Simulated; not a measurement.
**LiBi2I2O2: candidate structures**

Aim: relax 2 candidate structures of LiBi2I2O2 by the same steps and rank them by energy.

Method: DFT PBE, scalar-relativistic, plane waves, PAW.

1 further run of the same task is left out (it didn't finish).

## 1. Starting point

Symmetry: P-4m2, No. 115, tetragonal system. The conventional cell has a = 4.233 Å, b = 4.233 Å, c = 10.000 Å, α = 90.00°, β = 90.00°, γ = 90.00°. Li (site symmetry -4m2) is surrounded by 4 I at 2.76 Å. Bi (site symmetry 2mm) has 4 O at 2.38 Å as nearest neighbours. Around I (site symmetry 2mm) lie 2 Li at 2.76 Å. O (site symmetry -4m2) is surrounded by 4 Bi at 2.38 Å.

As a file:

```cif
data_structure
_symmetry_space_group_name_H-M 'P 1'
_symmetry_Int_Tables_number 1
_cell_length_a 4.2328
_cell_length_b 4.2328
_cell_length_c 9.9999
_cell_angle_alpha 90.000
_cell_angle_beta 90.000
_cell_angle_gamma 90.000
_cell_volume 179.17
loop_
_atom_site_label
_atom_site_type_symbol
_atom_site_fract_x
_atom_site_fract_y
_atom_site_fract_z
_atom_site_occupancy
Li1 Li 0.00000 0.00000 0.50000 1
Bi1 Bi 0.50000 0.00000 0.89182 1
Bi2 Bi 0.00000 0.50000 0.10818 1
I1 I 0.00000 0.50000 0.67750 1
I2 I 0.50000 0.00000 0.32250 1
O1 O 0.50000 0.50000 0.00000 1
O2 O 0.00000 0.00000 0.00000 1
```

This is candidate A: structure listed in a database for this formula (P-4m2, No. 115).

## 2. Quick check of gap, pressure and forces (candidate A)

The input, input.yaml:

```yaml
crystal:
  lattice:
    - [4.232823, 0.0, 0.0]
    - [0.0, 4.232823, 0.0]
    - [0.0, 0.0, 9.999939]
  atoms:
    - { symbol: Li, position: [0.0, 0.0, 0.5] }
    - { symbol: Bi, position: [0.5, 0.0, 0.891823] }
    - { symbol: Bi, position: [0.0, 0.5, 0.108177] }
    - { symbol: I, position: [0.0, 0.5, 0.677501] }
    - { symbol: I, position: [0.5, 0.0, 0.322499] }
    - { symbol: O, position: [0.5, 0.5, 0.0] }
    - { symbol: O, position: [0.0, 0.0, 0.0] }
basis:
  ecutwfc: 420
kpoints:
  mp_grid: { grid: [4, 4, 2] }
hamiltonian:
  xc: pbe
scf:
  occupations: { method: gaussian, width: 0.1 }
  lower_state_search: "off"
output:
  forces: true
  stress: true
  eigenvalues: true
```

Run with:

```
> dft run input.yaml --threads 1 --pin off --max-ram 2560MiB --backend cpu --events-out ev --progress --plain --runs-dir out
```

The log of the run, shortened:

```text
[...]
SCF converged after 7 iterations
Free energy (F): -41159.949638 eV
[...]
E sigma→0 (E₀):  -41159.944889 eV
Entropy (-TS):   -0.009498 eV (-1.357 meV/atom)
Fermi energy:    8.647344 eV
[...]
--- Forces (eV/Å), atoms counted from 1 ---
  atom   1  Li     0.00000000     0.00000000     0.00000000
  atom   2  Bi    -0.00000000     0.00000000    -0.12528719
  atom   3  Bi    -0.00000000     0.00000000     0.12528719
  atom   4  I     -0.00000000     0.00000000     0.00680148
  atom   5  I      0.00000000     0.00000000    -0.00680148
  atom   6  O      0.00000000     0.00000000     0.00000000
  atom   7  O     -0.00000000     0.00000000     0.00000000
[...]
--- Stress (GPa, compression-positive) ---
        0.145666       0.000000       0.000000
        0.000000       0.145666       0.000000
        0.000000       0.000000       0.524909
  P = ⅓ Tr σ = 0.2721 GPa (2.721 kbar)
--- Band table (eV; the first three rows and the last of 12) ---
[...]
```

Run time: 7.2 s. Hardware: 1 thread of Arm Neoverse V2, shared host; peak memory 0.4 GiB.

The probe gives pressure 0.3 GPa, largest force 0.13 eV/Å, gap on this mesh none (metal). The gap decides the next run's mesh: 10×10×4 points.

## 3. Relaxing cell and atoms (candidate A)

input.yaml: that of step 2 with these lines changed.

```diff
@@ -16,3 +16,3 @@
 kpoints:
-  mp_grid: { grid: [4, 4, 2] }
+  mp_grid: { grid: [10, 10, 4] }
 hamiltonian:
@@ -21,3 +21,2 @@
   occupations: { method: gaussian, width: 0.1 }
-  lower_state_search: "off"
 output:
@@ -26 +25,6 @@
   eigenvalues: true
+relax:
+  adjacent_minimum: "off"
+  f_tol: 0.01
+  max_steps: 80
+  cell: { stress_tol: 0.05 }
```

Run with:

```
> dft run input.yaml --threads 1 --pin off --max-ram 2560MiB --backend cpu --events-out ev --progress --plain --runs-dir out
```

The log of the run, shortened:

```text
Warning: RAYON_NUM_THREADS=1 ignored (pool sized by the plan → 1); use --threads N
[...]
Pseudopotentials: kind: paw
Pseudopotential: Li, paw, valence charge 3, recommended cutoff 420 eV (normal), Li.paw
Pseudopotential: Bi, paw, valence charge 15, recommended cutoff 420 eV (normal), Bi.paw
Pseudopotential: I, paw, valence charge 17, recommended cutoff 420 eV (normal), I.paw
Pseudopotential: O, paw, valence charge 6, recommended cutoff 420 eV (normal), O.paw
Functional definition: PBE
[...]
Crystal: 7 atoms, lattice volume = 179.167 Å³
Basis set: ecut = 420 eV, 3449 PW (Γ), exchange–correlation on 60×60×144 points (8 copies of the dense FFT grid, shifted against one another)
Bands: 48, of which v1, the nominal top of the filled ones, is band 40 counted from 1 (39 counted from 0)
Symmetry: 8 space group operations
Space group: P-4m2 (ITA 115), of the structure as read, at distance tolerance 5.6e-5 Å
[...]
--- Band table (eV; the first three rows and the last of 63) ---
[...]
--- Relaxed structure (4 steps of the walk, 4 accepted, 1 SCFs on fresh bases) ---
  F+E_penalty+E_count = -41159.94089920 eV   max|allowed force component| = 4.840e-3 eV/Å   (the final SCF, on the basis selected at the relaxed cell)
  cell:  # Å, volume = 179.9252 Å³
    - [4.237052984837795, 3.615136889886023e-35, -1.6991143382464307e-33]
    - [3.615136889886023e-35, 4.237052984837795, 0.0]
    - [-4.014115340161796e-33, 0.0, 10.02222675326369]
  atoms:
    - { symbol: Li, position: [4.7774887861046825e-34, -1.0295115178936058e-84, 0.49999999999999994] }
    - { symbol: Bi, position: [0.5, 6.681911775230489e-52, 0.8916445419545991] }
    - { symbol: Bi, position: [-7.5074823781645e-34, 0.5, 0.10835545804540085] }
    - { symbol: I, position: [1.2284971164269182e-33, 0.5, 0.6776067987941446] }
    - { symbol: I, position: [0.5, 6.681911775230489e-52, 0.3223932012058552] }
    - { symbol: O, position: [0.5, 0.5, -3.0977393890259998e-21] }
    - { symbol: O, position: [-7.734981844169484e-34, 2.5039847650253044e-89, -3.0977393890259998e-21] }
```

It took 4.2 min on 1 thread of Arm Neoverse V2, shared host; peak memory 0.66 GiB.

The steps of the relaxation:

```csv
step,E - E(step 1) (eV/cell),largest force component (eV/Å),pressure (GPa),volume (Å³)
1,0.0000,0.0639,0.22,179.17
2,0.0007,0.0740,-0.16,179.93
3,0.0002,0.0112,-0.03,180.00
4,0.0001,0.0049,-0.02,179.93
5,-0.0006,0.0048,-0.02,179.93
```

Step 1 is the start. Step 5 repeats the geometry before it on a plane-wave basis chosen anew for that cell, so its energy need not be comparable with the rows above.

|  | before | after | change |
| --- | --- | --- | --- |
| a (Å) | 4.233 | 4.237 | +0.1 % |
| b (Å) | 4.233 | 4.237 | +0.1 % |
| c (Å) | 10.000 | 10.022 | +0.2 % |
| volume (Å³/atom) | 25.60 | 25.70 | +0.4 % |
| shortest distance (Å) | 2.377 | 2.381 | +0.2 % |
| space group (0.01 Å) | P-4m2 | P-4m2 | same |

The run keeps the 8 symmetry operations of the start, so it could not have lowered the symmetry.

## 4. Candidate B: structure listed in a database for this formula (P4mm, No. 99)

The structure is tetragonal, space group P4mm (No. 99). The conventional cell has a = 4.189 Å, b = 4.189 Å, c = 10.171 Å, α = 90.00°, β = 90.00°, γ = 90.00°. Li (site symmetry 4mm) has 5 I at 2.75 to 3.08 Å as nearest neighbours. Bi (site symmetry 4mm) has 4 O at 2.34 Å as nearest neighbours. Around Bi (site symmetry 4mm) lie 4 O at 2.40 Å. I (site symmetry 4mm) is surrounded by 4 Li at 3.08 Å. Around I (site symmetry 4mm) lie 1 Li at 2.75 Å. O (site symmetry 2mm) has 4 Bi at 2.34 to 2.40 Å as nearest neighbours.

```cif
data_structure
_symmetry_space_group_name_H-M 'P4mm'
_symmetry_Int_Tables_number 99
_cell_length_a 4.1894
_cell_length_b 4.1894
_cell_length_c 10.1708
_cell_angle_alpha 90.000
_cell_angle_beta 90.000
_cell_angle_gamma 90.000
_cell_volume 178.51
loop_
_atom_site_label
_atom_site_type_symbol
_atom_site_symmetry_multiplicity
_atom_site_Wyckoff_symbol
_atom_site_fract_x
_atom_site_fract_y
_atom_site_fract_z
_atom_site_occupancy
Li1 Li 1 b 0.50000 0.50000 0.57985 1
Bi1 Bi 1 b 0.50000 0.50000 0.90460 1
Bi2 Bi 1 a 0.00000 0.00000 0.12288 1
I1 I 1 a 0.00000 0.00000 0.66178 1
I2 I 1 b 0.50000 0.50000 0.30993 1
O1 O 2 c 0.50000 0.00000 0.00736 1
```

## 5. A first look at the start (candidate B)

The input, input.yaml:

```yaml
crystal:
  lattice:
    - [4.189358, 0.0, 0.0]
    - [0.0, 4.189358, 0.0]
    - [0.0, 0.0, 10.170846]
  atoms:
    - { symbol: Li, position: [0.5, 0.5, 0.57985] }
    - { symbol: Bi, position: [0.5, 0.5, 0.904596] }
    - { symbol: Bi, position: [0.0, 0.0, 0.122877] }
    - { symbol: I, position: [0.0, 0.0, 0.661779] }
    - { symbol: I, position: [0.5, 0.5, 0.309928] }
    - { symbol: O, position: [0.5, 0.0, 0.00736] }
    - { symbol: O, position: [0.0, 0.5, 0.00736] }
basis:
  ecutwfc: 420
kpoints:
  mp_grid: { grid: [4, 4, 2] }
hamiltonian:
  xc: pbe
scf:
  occupations: { method: gaussian, width: 0.1 }
  lower_state_search: "off"
output:
  forces: true
  stress: true
  eigenvalues: true
```

Run with:

```
> dft run input.yaml --threads 1 --pin off --max-ram 2560MiB --backend cpu --events-out ev --progress --plain --runs-dir out
```

The log of the run, shortened:

```text
[...]
SCF converged after 10 iterations
Free energy (F): -41159.827433 eV
[...]
E sigma→0 (E₀):  -41159.818513 eV
Entropy (-TS):   -0.017840 eV (-2.549 meV/atom)
Fermi energy:    8.661110 eV
[...]
--- Forces (eV/Å), atoms counted from 1 ---
  atom   1  Li    -0.00000000     0.00000000    -0.04118230
  atom   2  Bi     0.00000000    -0.00000000     0.00963130
  atom   3  Bi     0.00000000    -0.00000000     0.04780894
  atom   4  I     -0.00000000    -0.00000000    -0.00258001
  atom   5  I      0.00000000     0.00000000     0.05008774
  atom   6  O      0.00000000     0.00000000    -0.03188651
  atom   7  O     -0.00000000    -0.00000000    -0.03188651
[...]
--- Stress (GPa, compression-positive) ---
        0.074161       0.000000       0.000000
        0.000000       0.074161       0.000000
        0.000000       0.000000       0.260555
  P = ⅓ Tr σ = 0.1363 GPa (1.363 kbar)
--- Band table (eV; the first three rows and the last of 12) ---
[...]
```

Wall time 8.7 s (1 thread of Arm Neoverse V2, shared host); peak memory 0.4 GiB.

The probe gives pressure 0.1 GPa, largest force 0.05 eV/Å, gap on this mesh none (metal). By this gap the next run takes a mesh of 10×10×4.

## 6. The relaxation (candidate B)

input.yaml: that of step 5 with these lines changed.

```diff
@@ -16,3 +16,3 @@
 kpoints:
-  mp_grid: { grid: [4, 4, 2] }
+  mp_grid: { grid: [10, 10, 4] }
 hamiltonian:
@@ -21,3 +21,2 @@
   occupations: { method: gaussian, width: 0.1 }
-  lower_state_search: "off"
 output:
@@ -26 +25,6 @@
   eigenvalues: true
+relax:
+  adjacent_minimum: "off"
+  f_tol: 0.01
+  max_steps: 80
+  cell: { stress_tol: 0.05 }
```

Run with:

```
> dft run input.yaml --threads 1 --pin off --max-ram 2560MiB --backend cpu --events-out ev --progress --plain --runs-dir out
```

The log of the run, shortened:

```text
Warning: RAYON_NUM_THREADS=1 ignored (pool sized by the plan → 1); use --threads N
[...]
[... 6 set-up lines as earlier in the session ...]
[...]
Crystal: 7 atoms, lattice volume = 178.506 Å³
Basis set: ecut = 420 eV, 3437 PW (Γ), exchange–correlation on 60×60×144 points (8 copies of the dense FFT grid, shifted against one another)
Bands: 48, of which v1, the nominal top of the filled ones, is band 40 counted from 1 (39 counted from 0)
[... 1 set-up line as earlier in the session ...]
Space group: P4mm (ITA 99), of the structure as read, at distance tolerance 5.6e-5 Å
[...]
  F+E_penalty+E_count = -41159.81890072 eV   max|allowed force component| = 6.721e-3 eV/Å   (the final SCF, on the basis selected at the relaxed cell)
  cell:  # Å, volume = 179.4909 Å³
    - [4.190021388974434, 1.970334593611589e-34, 4.288703604330759e-18]
    - [1.970334593611589e-34, 4.190021388974434, 2.5793471043642615e-33]
    - [1.0412035423874755e-17, 6.262091274852812e-33, 10.223746202904449]
  atoms:
    - { symbol: Li, position: [0.49999999999999994, 0.49999999999999994, 0.5790420797849393] }
    - { symbol: Bi, position: [0.49999999999999994, 0.49999999999999994, 0.9050703887907983] }
    - { symbol: Bi, position: [-9.443220230119259e-20, 5.845006222585348e-34, 0.1226768008470847] }
    - { symbol: I, position: [-2.3914308050648646e-19, -1.5105072260613836e-34, 0.6612720093657007] }
    - { symbol: I, position: [0.49999999999999994, 0.49999999999999994, 0.31084571405795686] }
    - { symbol: O, position: [0.49999999999999994, 4.006127860423666e-34, 0.0074215035767602215] }
    - { symbol: O, position: [2.901070318376613e-20, 0.49999999999999994, 0.0074215035767602215] }
```

It took 5.4 min on 1 thread of Arm Neoverse V2, shared host; peak memory 0.66 GiB.

Relaxation path:

| step | E - E(step 1) (eV/cell) | largest force component (eV/Å) | pressure (GPa) | volume (Å³) |
| --- | --- | --- | --- | --- |
| 1 | 0.0000 | 0.0425 | 0.17 | 178.51 |
| 2 | 0.0026 | 0.0948 | -0.17 | 179.92 |
| 3 | -0.0001 | 0.0060 | 0.00 | 179.33 |
| 4 | -0.0009 | 0.0060 | 0.01 | 179.33 |
| 5 | -0.0008 | 0.0067 | -0.01 | 179.49 |
| 6 | -0.0010 | 0.0067 | 0.00 | 179.49 |

Step 1 is the start. Steps 4, 6 each repeat the geometry before them on a plane-wave basis chosen anew, so the energy can jump there without any move. Step 2 was tried and not accepted.

|  | before | after | change |
| --- | --- | --- | --- |
| a (Å) | 4.189 | 4.190 | 0.0 % |
| b (Å) | 4.189 | 4.190 | 0.0 % |
| c (Å) | 10.171 | 10.224 | +0.5 % |
| volume (Å³/atom) | 25.50 | 25.64 | +0.6 % |
| shortest distance (Å) | 2.341 | 2.342 | 0.0 % |
| space group (0.01 Å) | P4mm | P4mm | same |

Forces and stress were held to the start's 8 operations: a distortion of lower symmetry was not tested.

## 7. Changing settings: ecutwfc 14.7 Ry

The input, input.yaml:

```yaml
crystal:
  lattice:
    - [4.190021389, 0.0, 0.0]
    - [0.0, 4.190021389, 0.0]
    - [0.0, 0.0, 10.2237462029]
  atoms:
    - { symbol: Li, position: [0.5, 0.5, 0.5790420798] }
    - { symbol: Bi, position: [0.5, 0.5, 0.9050703888] }
    - { symbol: Bi, position: [0.0, 0.0, 0.1226768008] }
    - { symbol: I, position: [0.0, 0.0, 0.6612720094] }
    - { symbol: I, position: [0.5, 0.5, 0.3108457141] }
    - { symbol: O, position: [0.5, 0.0, 0.0074215036] }
    - { symbol: O, position: [0.0, 0.5, 0.0074215036] }
basis:
  ecutwfc: "14.7 Ry"
kpoints:
  mp_grid: { grid: [10, 10, 4] }
hamiltonian:
  xc: pbe
scf:
  occupations: { method: gaussian, width: 0.1 }
output:
  forces: true
  eigenvalues: true
  stress: true
```

Run with:

```
> dft run input.yaml --threads 1 --pin off --max-ram 2560MiB --backend cpu --events-out ev --progress --plain --runs-dir out
```

The log of the run, shortened:

```text
Warning: basis.ecutwfc = 200.00368890801178 eV is below the records' recommended 420 eV, and the density's cutoff is lower with it unless basis.ecutrho_ratio is high enough to keep the records' density cutoff: compare with a run at a higher cutoff
Warning: RAYON_NUM_THREADS=1 ignored (pool sized by the plan → 1); use --threads N
[...]
[... 6 set-up lines as earlier in the session ...]
[...]
Crystal: 7 atoms, lattice volume = 179.491 Å³
Basis set: ecut = 200.00368890801178 eV, 1139 PW (Γ), exchange–correlation on 40×40×96 points (8 copies of the dense FFT grid, shifted against one another)
[...]
SCF iter   9: F=-41112.003056 eV  HF=-41112.003056 eV  |F-HF|=1.37e-8  |Δ(HF+E_count)|=   2.34e-9  Δρ=3.00e-6  dr2=3.08e-8  ethr=1.27e-10  ⟨swp⟩=11.0  Hψ=12298  notcnv=0
[...]
SCF converged after 9 iterations
Free energy (F): -41112.003056 eV
[...]
E sigma→0 (E₀):  -41111.995842 eV
Entropy (-TS):   -0.014427 eV (-2.061 meV/atom)
Fermi energy:    8.659342 eV
[...]
--- Forces (eV/Å), atoms counted from 1 ---
  atom   1  Li     0.00000000     0.00000000     0.00457118
  atom   2  Bi     0.00000000     0.00000000     0.66316782
  atom   3  Bi    -0.00000000    -0.00000000    -1.05441362
  atom   4  I      0.00000000     0.00000000     0.04090838
  atom   5  I      0.00000000     0.00000000     0.14843440
  atom   6  O      0.00000000     0.00000000     0.09849575
  atom   7  O     -0.00000000    -0.00000000     0.09849575
[...]
--- Stress (GPa, compression-positive) ---
       -3.479907       0.000000       0.000000
        0.000000      -3.479907       0.000000
        0.000000       0.000000      -2.244491
  P = ⅓ Tr σ = -3.0681 GPa (-30.681 kbar)
--- Band table (eV; the first three rows and the last of 63) ---
[...]
```

Wall time 16 s (1 thread of Arm Neoverse V2, shared host); peak memory 0.4 GiB.

| run | ending | energy change | pressure (GPa) | gap (eV) | force (eV/Å) | cycles | time |
| --- | --- | --- | --- | --- | --- | --- | --- |
| step 6 | converged | 0 | 0.0 | 0.00 | 0.01 | - | 5.4 min |
| variant | converged | +6.83 eV/atom | -3.1 | 0.00 | 1.05 | 9 | 16 s |

Changing the cutoff moves the energy by +6.83 eV/atom, and the pressure goes from 0.0 to -3.1 GPa and the largest force goes from 0.01 to 1.05 eV/Å. The lower cutoff gives the higher energy: the smaller basis describes the state less well. The log warns that the cutoff is under what these potentials recommend, so the shift is basis error. These settings are too coarse to quote as the system's properties.

## 8. Ranking

Formation energies count from the elements, computed with the same settings in runs not shown here.

| candidate | start | space group at the end | atoms | volume (Å³/atom) | energy above the lowest (meV/atom) | gap on the mesh (eV) | formation energy (eV/atom) |
| --- | --- | --- | --- | --- | --- | --- | --- |
| A | structure listed in a database for this formula (P-4m2, No. 115) | P-4m2 | 7 | 25.70 | 0.0 | 0.00 | -0.913 |
| B | structure listed in a database for this formula (P4mm, No. 99) | P4mm | 7 | 25.64 | 17.3 | 0.00 | -0.896 |

In words: A (P-4m2) is lowest, 17 meV/atom under B. The ranking holds among these candidates alone. With -0.91 eV/atom the lowest lies under the elements, which doesn't yet make it stable against other compounds of them. Spin-orbit coupling is left out for Bi, I. The final runs have no spin polarisation, so no magnetic state was tried and one may lie lower.
